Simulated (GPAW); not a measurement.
Wanted: an ASE script for a GPAW 26.7.0 run.

* Task: single point
* Functional: LDA
* Potentials or basis: the program's PAW data sets (release 1.2.1) made for this functional
* Cutoff: 500 eV
* Basis: pw
* k mesh: 6 × 6 × 6
* Occupations: fermi-dirac, width 0.05 eV
* Spin: collinear spin, ferromagnetic start
* Starting moments: [2.0, 2.0, 2.0, 0.0] μB
* Maxiter: 120
* Convergence: default

The system is AlNi3.

```
Ni Al
1.0
     3.52305    0.00000    0.00000
     0.00000    3.52305    0.00000
     0.00000    0.00000    3.52305
Ni Al
3 1
Direct
  0.50000 0.50000 0.00000
  0.50000 0.00000 0.50000
  0.00000 0.50000 0.50000
  0.00000 0.00000 0.00000
```

The cell is a database's computed one.

The input as run:

run.py

```python
from ase import Atoms
from ase.dft.bandgap import bandgap
from ase.io import write
from ase.units import GPa
from gpaw import GPAW, PW

atoms = Atoms(['Ni', 'Ni', 'Ni', 'Al'],
              cell=[[3.5230547267, 0.0, 0.0],
                    [0.0, 3.5230547267, 0.0],
                    [0.0, 0.0, 3.5230547267]],
              scaled_positions=[[0.5, 0.5, 0.0],
                                [0.5, 0.0, 0.5],
                                [0.0, 0.5, 0.5],
                                [0.0, 0.0, 0.0]],
              pbc=True)
atoms.set_initial_magnetic_moments([2.0, 2.0, 2.0, 0.0])

calc = GPAW(mode=PW(500),
            xc='LDA',
            kpts={'size': (6, 6, 6), 'gamma': True},
            occupations={'name': 'fermi-dirac', 'width': 0.05},
            nbands=45,
            maxiter=120,
            txt='gpaw.txt')
atoms.calc = calc
energy = atoms.get_potential_energy()
forces = atoms.get_forces()
stress = atoms.get_stress()
calc.write('gs.gpw')
write('result.traj', atoms)
print(f'Energy: {energy:.6f} eV')
print('Forces (eV/A):')
print(forces.round(4))
print('Stress (GPa):', (stress / GPa).round(3))
print('Moments:', calc.get_magnetic_moments().round(3))
print('Fermi level:', round(calc.get_fermi_level(), 4), 'eV')
print(f'Gap: {bandgap(calc)[0]:.4f} eV, direct: {bandgap(calc, direct=True)[0]:.4f} eV')
```

Potentials or basis: the program's PAW data sets (release 1.2.1) made for this functional, pw.

Command:

```bash
$ OMP_NUM_THREADS=1 python run.py
```

It gave:

```yaml
Pressure: -6.4 GPa
Band_gap_on_the_k_mesh: none (metal or under the smearing width)
Net_moment: 0.55 μB per cell
Site_moments: Ni +0.20; Al -0.01 μB
```

Caveat: the cutoff is short for stress and forces, so pressures can be off by a GPa or more; the stock nickel data set gives pressures a few GPa off other programs.

Cost: a run of the LDA single point behind this (4 atoms in its input) took 24 s (wall time) on one thread of Intel Xeon 6975P-C (Granite Rapids). The host was shared with other jobs, which can slow a run.
